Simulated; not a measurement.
# Na2Al2B2O7: core levels

Wanted: core-level energies of Na2Al2B2O7, as photoemission would probe them. The cell is a refined structure from the COD. Planned: a relaxation, then the dielectric response, then core holes.

Method: DFT, PBE, plane-wave PAW, default files, scalar-relativistic.

**1. The starting structure**

The structure is trigonal, space group P-31c (No. 163). The conventional cell has a = 4.811 Å, b = 4.811 Å, c = 15.278 Å, α = 90.00°, β = 90.00°, γ = 120.00°. Na (site symmetry -3) is surrounded by 6 O at 2.46 Å. Na (site symmetry 32) has 9 O at 2.78 to 2.82 Å as nearest neighbours. Al (site symmetry 3) is surrounded by 4 O at 1.68 to 1.72 Å. B (site symmetry 3) has 3 O at 1.41 Å as nearest neighbours. O (site symmetry 1) has 1 B at 1.41 Å and 1 Al at 1.68 Å as nearest neighbours. Around O (site symmetry 32) lie 2 Al at 1.72 Å.

Structure file:

```
Na Al B O
1.0
     4.81130    0.00000    0.00000
    -2.40565    4.16671    0.00000
     0.00000    0.00000   15.27810
Na Al B O
4 4 4 14
Direct
  0.00000 0.00000 0.00000
  0.00000 0.00000 0.50000
  0.00000 0.00000 0.25000
  0.00000 0.00000 0.75000
  0.33333 0.66667 0.63740
  0.33333 0.66667 0.86260
  0.66667 0.33333 0.36260
  0.66667 0.33333 0.13740
  0.33333 0.66667 0.09780
  0.33333 0.66667 0.40220
  0.66667 0.33333 0.90220
  0.66667 0.33333 0.59780
  0.97043 0.60867 0.89160
  0.39133 0.36177 0.89160
  0.63823 0.02957 0.89160
  0.39133 0.02957 0.60840
  0.63823 0.60867 0.60840
  0.97043 0.36177 0.60840
  0.02957 0.39133 0.10840
  0.60867 0.63823 0.10840
  0.36177 0.97043 0.10840
  0.60867 0.97043 0.39160
  0.36177 0.39133 0.39160
  0.02957 0.63823 0.39160
  0.66667 0.33333 0.25000
  0.33333 0.66667 0.75000
```

**2. Relaxation of the positions**

The input, input.yaml:

```yaml
crystal:
  lattice:
    - [4.8113, 0.0, 0.0]
    - [-2.40565, 4.1667080252, 0.0]
    - [0.0, 0.0, 15.2781]
  atoms:
    - { symbol: Na, position: [0.0, 0.0, 0.0] }
    - { symbol: Na, position: [0.0, 0.0, 0.5] }
    - { symbol: Na, position: [0.0, 0.0, 0.25] }
    - { symbol: Na, position: [0.0, 0.0, 0.75] }
    - { symbol: Al, position: [0.3333333333, 0.6666666667, 0.6374] }
    - { symbol: Al, position: [0.3333333333, 0.6666666667, 0.8626] }
    - { symbol: Al, position: [0.6666666667, 0.3333333333, 0.3626] }
    - { symbol: Al, position: [0.6666666667, 0.3333333333, 0.1374] }
    - { symbol: B, position: [0.3333333333, 0.6666666667, 0.0978] }
    - { symbol: B, position: [0.3333333333, 0.6666666667, 0.4022] }
    - { symbol: B, position: [0.6666666667, 0.3333333333, 0.9022] }
    - { symbol: B, position: [0.6666666667, 0.3333333333, 0.5978] }
    - { symbol: O, position: [0.9704333333, 0.6086666667, 0.8916] }
    - { symbol: O, position: [0.3913333333, 0.3617666667, 0.8916] }
    - { symbol: O, position: [0.6382333333, 0.0295666667, 0.8916] }
    - { symbol: O, position: [0.3913333333, 0.0295666667, 0.6084] }
    - { symbol: O, position: [0.6382333333, 0.6086666667, 0.6084] }
    - { symbol: O, position: [0.9704333333, 0.3617666667, 0.6084] }
    - { symbol: O, position: [0.0295666667, 0.3913333333, 0.1084] }
    - { symbol: O, position: [0.6086666667, 0.6382333333, 0.1084] }
    - { symbol: O, position: [0.3617666667, 0.9704333333, 0.1084] }
    - { symbol: O, position: [0.6086666667, 0.9704333333, 0.3916] }
    - { symbol: O, position: [0.3617666667, 0.3913333333, 0.3916] }
    - { symbol: O, position: [0.0295666667, 0.6382333333, 0.3916] }
    - { symbol: O, position: [0.6666666667, 0.3333333333, 0.25] }
    - { symbol: O, position: [0.3333333333, 0.6666666667, 0.75] }
kpoints:
  mp_grid: { grid: [5, 5, 2] }
scf:
  occupations: { method: fermi_dirac, width: 0.02 }
hamiltonian:
  xc: pbe
  pseudopotentials: { kind: paw }
output:
  forces: true
  stress: true
  populations: true
  efg:
    quadrupole_moments_barn: { Na: 0.104, Al: 0.1466, B: 0.04059, O: -0.02558 }
    contact_densities: true
relax:
  f_tol: 0.02
  max_steps: 60
```

The run is started by

```console
> dft run input.yaml --threads 1 --pin off --max-ram 3072MiB --backend cpu --events-out ev --progress --plain --runs-dir out
```

Output:

```text
Warning: output.stress: scf.convergence.dr2_threshold = 1e-7 eV (the SCF's general default) is looser than the 2.6e-9 eV advised for a printed stress (1e-10 eV for each atom of the cell: 26). What an SCF threshold leaves in a stress goes as its square root, and in the free energy as the threshold itself, and one threshold admits the most on a small cell: of the crystals measured, under no hybrid functional and no lock of the moments, on runs that ended without the residual-converged pass, on stresses that held no estimate of that error, the worst erred by over 100 MPa in a component at 1e-7 eV an atom and by under 5 at 1e-10. Every solve of this run answers to scf.convergence.dr2_threshold, and the tensor of one is reported: a single SCF on the reported geometry and on this run's grids (its basis.xc_grid and basis.ecutrho_ratio typed), with scf.convergence.dr2_threshold at 2.6e-9 eV or tighter, prints it and tightens no other solve. Else set scf.convergence.dr2_threshold to 2.6e-9 eV or tighter. The threshold is an SCF's pass mark: one that does not reach it within its budget of iterations ends unconverged, or closes short of it on a stop that the run arms, and scf.convergence.dr2_threshold's page says what that costs each kind of run
Warning: RAYON_NUM_THREADS=1 ignored (pool sized by the plan → 1); use --threads N
Engine: dft, x86_64-unknown-linux-gnu
Pseudopotentials: kind: paw
Pseudopotential: Na, paw, valence charge 9, recommended cutoff 420 eV (normal), Na.paw
Pseudopotential: Al, paw, valence charge 3, recommended cutoff 420 eV (normal), Al.paw
Pseudopotential: B, paw, valence charge 3, recommended cutoff 420 eV (normal), B.paw
Pseudopotential: O, paw, valence charge 6, recommended cutoff 420 eV (normal), O.paw
Functional definition: PBE
  parameter kappa = 0.804
  parameter beta = 0.06672455060314922
  exchange = pbe_x(kappa = kappa, mu = beta*pi^2/3)
  correlation = pbe_c(beta = beta)
Crystal: 26 atoms, lattice volume = 306.284 Å³
Basis set: ecut = 420 eV, 5895 PW (Γ), exchange–correlation on 72×72×216 points (8 copies of the dense FFT grid, shifted against one another)
Bands: 98, of which v1, the nominal top of the filled ones, is band 72 counted from 1 (71 counted from 0)
Symmetry: 12 space group operations
Space group: P-31c (ITA 163), of the structure as read, at distance tolerance 6.7e-5 Å
k-points: 10 of 50
Non-local potential: Na, projectors of the file, l = 0: 3, l = 1: 2, l = 2: 1
Non-local potential: Al, projectors of the file, l = 0: 2, l = 1: 2, l = 2: 1
Non-local potential: B, projectors of the file, l = 0: 2, l = 1: 2, l = 2: 1
Non-local potential: O, projectors of the file, l = 0: 2, l = 1: 2, l = 2: 1
PAW form: soft (Blöchl's): semilocal exchange-correlation on the pseudo side does not see the compensation charge
PAW one-centre angular grid: Na, 110 points (default); XC on 64 Gauss nodes
PAW one-centre angular grid: Al, 110 points (default); XC on 64 Gauss nodes
PAW one-centre angular grid: B, 110 points (default); XC on 64 Gauss nodes
PAW one-centre angular grid: O, 110 points (default); XC on 64 Gauss nodes
Initial density: superposition of atomic densities (neutral atoms: chi_scale 0, normalization atom), corrected by the library's trained network
Initial wavefunctions: pseudopotential atomic-orbital guess
Functional: x = pbe(κ = 0.804, μ = 0.2195149727645171), c = pbe(β = 0.06672455060314922)
SCF iter   1: F=—  HF=-16693.119740 eV  |F-HF|=—  |Δ(HF+E_count)|=         —  Δρ=1.48e-3  dr2=6.25e-3  ethr=1.77e-3  ⟨swp⟩=6.6  Hψ=4369  notcnv=0  defer=70
preconditioner: auto → Resta (q_TF=auto, 2.406 Å⁻¹)  ε∞=2.8  [insulator: Δε(μ)=4.063 eV  Ē_g=18.513 eV  σ=0.020 eV  W_gap=1.00  n_scr=64 (ndim 8)  ℏωp=24.7 eV  f_vac=0.066  D(μ)=0.00/eV (n_scr^D=0)  ε∞_Penn≈2.8]
SCF iter   2: F=—  HF=-16693.121799 eV  |F-HF|=—  |Δ(HF+E_count)|=   2.06e-3  Δρ=7.63e-4  dr2=1.05e-3  ethr=4.34e-6  ⟨swp⟩=2.2  Hψ=1977  notcnv=0  defer=206
SCF iter   3: F=—  HF=-16693.123944 eV  |F-HF|=—  |Δ(HF+E_count)|=   2.15e-3  Δρ=2.77e-4  dr2=1.69e-4  ethr=7.32e-7  ⟨swp⟩=2.0  Hψ=1442  notcnv=0  defer=206
SCF iter   4: F=—  HF=-16693.124137 eV  |F-HF|=—  |Δ(HF+E_count)|=   1.93e-4  Δρ=9.12e-5  dr2=2.32e-5  ethr=1.17e-7  ⟨swp⟩=2.0  Hψ=1214  notcnv=0  defer=206
iter 5 did not close the SCF: its close was put off for the readings that it lacked (scf_convergence_deferred on its scf_iter line)
SCF iter   5: F=-16693.124151 eV  HF=-16693.124150 eV  |F-HF|=1.21e-6  |Δ(HF+E_count)|=   1.24e-5  Δρ=3.55e-5  dr2=2.84e-6  ethr=1.61e-8  ⟨swp⟩=2.0  Hψ=1340  notcnv=0  defer=206
SCF iter   6: F=-16693.124152 eV  HF=-16693.124152 eV  |F-HF|=3.22e-7  |Δ(HF+E_count)|=   1.91e-6  Δρ=9.77e-6  dr2=2.41e-7  ethr=1.97e-9  ⟨swp⟩=2.0  Hψ=3015  notcnv=0
SCF 1 converged in 6 iterations: F = -16693.124152 eV  dr2 = 2.41e-7
relax step   1: F+E_penalty+E_count = -16693.12415198 eV  Δ(F+E_penalty+E_count) = +0.000e0 eV  max|allowed force component| = 2.807e0 eV/Å  Δτ_max = 0.0000 Å  (6 SCF iters, dr2 threshold 1.00e-5 eV, accepted)
[... 11 lines left out ...]
relax step   2: F+E_penalty+E_count = -16694.71441221 eV  Δ(F+E_penalty+E_count) = -1.590e0 eV  max|allowed force component| = 1.748e0 eV/Å  Δτ_max = 0.1233 Å  (6 SCF iters, dr2 threshold 1.00e-4 eV, accepted)
[... 8 lines left out ...]
relax step   3: F+E_penalty+E_count = -16695.23476650 eV  Δ(F+E_penalty+E_count) = -5.204e-1 eV  max|allowed force component| = 9.413e-2 eV/Å  Δτ_max = 0.0754 Å  (6 SCF iters, dr2 threshold 1.00e-4 eV, accepted)
[... 8 lines left out ...]
relax step   4: F+E_penalty+E_count = -16695.24451240 eV  Δ(F+E_penalty+E_count) = -9.746e-3 eV  max|allowed force component| = 6.252e-2 eV/Å  Δτ_max = 0.0169 Å  (6 SCF iters, dr2 threshold 5.54e-7 eV, accepted)
[... 8 lines left out ...]
relax step   5: F+E_penalty+E_count = -16695.24524030 eV  Δ(F+E_penalty+E_count) = -7.279e-4 eV  max|allowed force component| = 5.662e-2 eV/Å  Δτ_max = 0.0039 Å  (6 SCF iters, accepted)
[... 7 lines left out ...]
relax step   6: F+E_penalty+E_count = -16695.24588182 eV  Δ(F+E_penalty+E_count) = -6.415e-4 eV  max|allowed force component| = 5.595e-3 eV/Å  Δτ_max = 0.0041 Å  (5 SCF iters, dr2 threshold 1.41e-6 eV, accepted)
[... 6 lines left out ...]
relax step   7: F+E_penalty+E_count = -16695.24588186 eV  Δ(F+E_penalty+E_count) = -3.464e-8 eV  max|allowed force component| = 5.611e-3 eV/Å  Δτ_max = 0.0000 Å  (3 SCF iters, accepted)
NSCF: frozen V_eff on 10 k-points
the band table was solved once a step of the walk had ended and its energy, with any forces and stress, was formed, with the checks that follow a solve (5202 applications of the Hamiltonian). They found nothing against the state; the energy, forces and stress were not computed again (output.eigenvalues in the input reference)
SCF converged after 3 iterations
Free energy (F): -16695.245882 eV
Harris-Foulkes:  -16695.245882 eV  (|F-HF|=2.60e-8)
Internal energy: -16695.245882 eV  (E = F + TS)
E sigma→0 (E₀):  -16695.245882 eV
Fermi energy:    5.096431 eV
--- Per-component energies (eV) ---
[... 14 lines left out ...]
--- Forces (eV/Å), atoms counted from 1 ---
  atom   1  Na    -0.00000000    -0.00000000     0.00000000
  atom   2  Na    -0.00000000    -0.00000000     0.00000000
  atom   3  Na     0.00000000    -0.00000000    -0.00000000
  atom   4  Na    -0.00000000     0.00000000     0.00000000
  atom   5  Al     0.00000000     0.00000000     0.00057431
  atom   6  Al    -0.00000000     0.00000000    -0.00057431
[... 20 lines left out ...]
  max |Σ_I F_I| component: 5.20e-17 eV/Å
--- Stress (GPa, compression-positive) ---
        3.369986       0.000000      -0.000000
        0.000000       3.369986      -0.000000
       -0.000000      -0.000000       2.582809
  P = ⅓ Tr σ = 3.1076 GPa (31.076 kbar)
--- PAW observables at the nuclei: V_zz in 10²¹ V/m², potentials from the cell's mean, atoms counted from 1 ---
  atom   1  Na V_zz =    -1.079240   η = 0.0000   by run symmetry: allowed   C_q = -2.7140 MHz
            electrostatic potential = -978.256407 V   contact ρ = 5904.366949 e/Å³
  atom   2  Na V_zz =    -1.079240   η = 0.0000   by run symmetry: allowed   C_q = -2.7140 MHz
            electrostatic potential = -978.256407 V   contact ρ = 5904.366949 e/Å³
  atom   3  Na V_zz =    -0.152818   η = 0.0000   by run symmetry: allowed   C_q = -0.3843 MHz
            electrostatic potential = -976.230124 V   contact ρ = 5903.815758 e/Å³
  atom   4  Na V_zz =    -0.152818   η = 0.0000   by run symmetry: allowed   C_q = -0.3843 MHz
            electrostatic potential = -976.230124 V   contact ρ = 5903.815758 e/Å³
  atom   5  Al V_zz =    -0.377725   η = 0.0000   by run symmetry: allowed   C_q = -1.3389 MHz
            electrostatic potential = -1226.670911 V   contact ρ = 10080.158441 e/Å³
  atom   6  Al V_zz =    -0.377725   η = 0.0000   by run symmetry: allowed   C_q = -1.3389 MHz
            electrostatic potential = -1226.670911 V   contact ρ = 10080.158441 e/Å³
  atom   7  Al V_zz =    -0.377725   η = 0.0000   by run symmetry: allowed   C_q = -1.3389 MHz
            electrostatic potential = -1226.670911 V   contact ρ = 10080.158441 e/Å³
  atom   8  Al V_zz =    -0.377725   η = 0.0000   by run symmetry: allowed   C_q = -1.3389 MHz
            electrostatic potential = -1226.670911 V   contact ρ = 10080.158441 e/Å³
  atom   9  B  V_zz =    +2.519649   η = 0.0000   by run symmetry: allowed   C_q = +2.4729 MHz
            electrostatic potential = -320.558554 V   contact ρ = 486.522301 e/Å³
  atom  10  B  V_zz =    +2.519649   η = 0.0000   by run symmetry: allowed   C_q = +2.4729 MHz
            electrostatic potential = -320.558554 V   contact ρ = 486.522301 e/Å³
  atom  11  B  V_zz =    +2.519649   η = 0.0000   by run symmetry: allowed   C_q = +2.4729 MHz
            electrostatic potential = -320.558554 V   contact ρ = 486.522301 e/Å³
  atom  12  B  V_zz =    +2.519649   η = 0.0000   by run symmetry: allowed   C_q = +2.4729 MHz
            electrostatic potential = -320.558554 V   contact ρ = 486.522301 e/Å³
  atom  13  O  V_zz =    +6.572902   η = 0.6988   by run symmetry: allowed   C_q = -4.0655 MHz
            electrostatic potential = -619.477518 V   contact ρ = 2154.375125 e/Å³
  atom  14  O  V_zz =    +6.572902   η = 0.6988   by run symmetry: allowed   C_q = -4.0655 MHz
            electrostatic potential = -619.477518 V   contact ρ = 2154.375125 e/Å³
  atom  15  O  V_zz =    +6.572902   η = 0.6988   by run symmetry: allowed   C_q = -4.0655 MHz
            electrostatic potential = -619.477518 V   contact ρ = 2154.375125 e/Å³
  atom  16  O  V_zz =    +6.572902   η = 0.6988   by run symmetry: allowed   C_q = -4.0655 MHz
            electrostatic potential = -619.477518 V   contact ρ = 2154.375125 e/Å³
  atom  17  O  V_zz =    +6.572902   η = 0.6988   by run symmetry: allowed   C_q = -4.0655 MHz
            electrostatic potential = -619.477518 V   contact ρ = 2154.375125 e/Å³
  atom  18  O  V_zz =    +6.572902   η = 0.6988   by run symmetry: allowed   C_q = -4.0655 MHz
            electrostatic potential = -619.477518 V   contact ρ = 2154.375125 e/Å³
  atom  19  O  V_zz =    +6.572902   η = 0.6988   by run symmetry: allowed   C_q = -4.0655 MHz
            electrostatic potential = -619.477518 V   contact ρ = 2154.375125 e/Å³
  atom  20  O  V_zz =    +6.572902   η = 0.6988   by run symmetry: allowed   C_q = -4.0655 MHz
            electrostatic potential = -619.477518 V   contact ρ = 2154.375125 e/Å³
  atom  21  O  V_zz =    +6.572902   η = 0.6988   by run symmetry: allowed   C_q = -4.0655 MHz
            electrostatic potential = -619.477518 V   contact ρ = 2154.375125 e/Å³
  atom  22  O  V_zz =    +6.572902   η = 0.6988   by run symmetry: allowed   C_q = -4.0655 MHz
            electrostatic potential = -619.477518 V   contact ρ = 2154.375125 e/Å³
  atom  23  O  V_zz =    +6.572902   η = 0.6988   by run symmetry: allowed   C_q = -4.0655 MHz
            electrostatic potential = -619.477518 V   contact ρ = 2154.375125 e/Å³
  atom  24  O  V_zz =    +6.572902   η = 0.6988   by run symmetry: allowed   C_q = -4.0655 MHz
            electrostatic potential = -619.477518 V   contact ρ = 2154.375125 e/Å³
  atom  25  O  V_zz =    +3.267092   η = 0.0000   by run symmetry: allowed   C_q = -2.0208 MHz
            electrostatic potential = -620.043670 V   contact ρ = 2154.479674 e/Å³
  atom  26  O  V_zz =    +3.267092   η = 0.0000   by run symmetry: allowed   C_q = -2.0208 MHz
            electrostatic potential = -620.043670 V   contact ρ = 2154.479674 e/Å³
--- Band table (eV; the first three rows and the last of 10) ---
[... 4 lines left out ...]
--- Relaxed structure (7 steps of the walk, 7 accepted, 0 SCFs on fresh bases) ---
  F+E_penalty+E_count = -16695.24588186 eV   max|allowed force component| = 5.611e-3 eV/Å
  atoms:
    - { symbol: Na, position: [1.7444065906099363e-19, 1.801425728623898e-20, 6.223037583879311e-20] }
    - { symbol: Na, position: [1.7444065906099748e-19, 1.801425728623715e-20, 0.5000000000000001] }
    - { symbol: Na, position: [1.7444065906100184e-19, 1.8014257286268055e-20, 0.25000000000000006] }
    - { symbol: Na, position: [1.7444065906097292e-19, 1.801425728620926e-20, 0.7500000000000001] }
    - { symbol: Al, position: [0.3333333333333333, 0.6666666666666667, 0.6372062716589371] }
    - { symbol: Al, position: [0.3333333333333333, 0.6666666666666667, 0.8627937283410633] }
    - { symbol: Al, position: [0.6666666666666667, 0.3333333333333333, 0.36279372834106305] }
    - { symbol: Al, position: [0.6666666666666667, 0.3333333333333333, 0.1372062716589369] }
    - { symbol: B, position: [0.3333333333333333, 0.6666666666666667, 0.10237078398910611] }
    - { symbol: B, position: [0.3333333333333333, 0.6666666666666667, 0.39762921601089396] }
    - { symbol: B, position: [0.6666666666666667, 0.3333333333333333, 0.8976292160108941] }
    - { symbol: B, position: [0.6666666666666667, 0.3333333333333333, 0.6023707839891063] }
    - { symbol: O, position: [0.9597879544533229, 0.6121101408762142, 0.8975978311962522] }
    - { symbol: O, position: [0.3878898591237858, 0.3476778135771085, 0.8975978311962522] }
    - { symbol: O, position: [0.6523221864228915, 0.040212045546677296, 0.8975978311962522] }
    - { symbol: O, position: [0.38788985912378576, 0.040212045546677296, 0.6024021688037479] }
    - { symbol: O, position: [0.6523221864228915, 0.6121101408762142, 0.6024021688037479] }
    - { symbol: O, position: [0.9597879544533228, 0.3476778135771085, 0.6024021688037479] }
    - { symbol: O, position: [0.04021204554667726, 0.38788985912378576, 0.10240216880374782] }
    - { symbol: O, position: [0.6121101408762142, 0.6523221864228915, 0.10240216880374782] }
    - { symbol: O, position: [0.34767781357710836, 0.9597879544533227, 0.10240216880374782] }
    - { symbol: O, position: [0.6121101408762142, 0.9597879544533227, 0.39759783119625225] }
    - { symbol: O, position: [0.3476778135771084, 0.38788985912378576, 0.39759783119625225] }
    - { symbol: O, position: [0.0402120455466774, 0.6523221864228915, 0.39759783119625225] }
    - { symbol: O, position: [0.6666666666666667, 0.3333333333333333, 0.25000000000000006] }
    - { symbol: O, position: [0.3333333333333333, 0.6666666666666667, 0.7500000000000001] }
--- Löwdin populations: 26 sites ---
  site symbol       q [e]
[... 26 lines left out ...]
  spilling = 0.006495 (of n_electrons = 144.000000)
```

Wall time 86 s (1 thread of an x86-64 CPU, shared host); peak memory 0.83 GiB.

Relaxation path:

```tsv
step	energy change (eV)	largest force component (eV/Å)
1	0.0000	2.807
2	-1.5903	1.748
3	-2.1106	0.094
4	-2.1204	0.063
5	-2.1211	0.057
6	-2.1217	0.006
7	-2.1217	0.006
```

Largest displacement: 0.110 Å (atom 17 and its like, O); mean 0.062 Å.

The run ends with gap on the mesh 4.50 eV, largest force 0.006 eV/Å, pressure 3.1 GPa.

Site by site (atoms counted from 1):

| site | atoms | first shell | V_zz (10²¹ V/m²) | η | C_Q (MHz) |
| --- | --- | --- | --- | --- | --- |
| Na1 | 1, 2 | 6 O at 2.37 Å | -1.08 | 0.00 | -2.71 (²³Na) |
| Na3 | 3, 4 | 9 O at 2.78–2.87 Å | -0.15 | 0.00 | -0.384 (²³Na) |
| Al | 5, 6, 7, 8 | 4 O at 1.72–1.76 Å; also 3 O at 3.20 Å | -0.38 | 0.00 | -1.34 (²⁷Al) |
| B | 9, 10, 11, 12 | 3 O at 1.38 Å | 2.52 | 0.00 | 2.47 (¹¹B) |
| O13 | 13, 14, 15, 16, … | 1 B at 1.38 Å, 1 Al at 1.76 Å, angle 128°; also 2 Na at 2.37–2.87 Å, 1 Al at 3.20 Å | 6.57 | 0.70 | -4.07 (¹⁷O) |
| O25 | 25, 26 | 2 Al at 1.72 Å, angle 180°; also 3 Na at 2.78 Å | 3.27 | 0.00 | -2.02 (¹⁷O) |

V_zz is the principal component of the electric field gradient with the largest magnitude, η = (V_xx − V_yy)/V_zz and C_Q = eQV_zz/h. Quadrupole moments are those of Pyykkö's year-2017 table.

Direction of the V_zz axis (Cartesian unit vector):

```tsv
site	atom	x	y	z
Na1	1	0.00	0.00	1.00
Na3	3	0.00	0.00	1.00
Al	5	0.00	0.00	1.00
B	9	0.00	0.00	1.00
O13	13	0.70	0.71	-0.10
O25	25	0.00	0.00	1.00
```

(Part 1 of 3 ends here.)
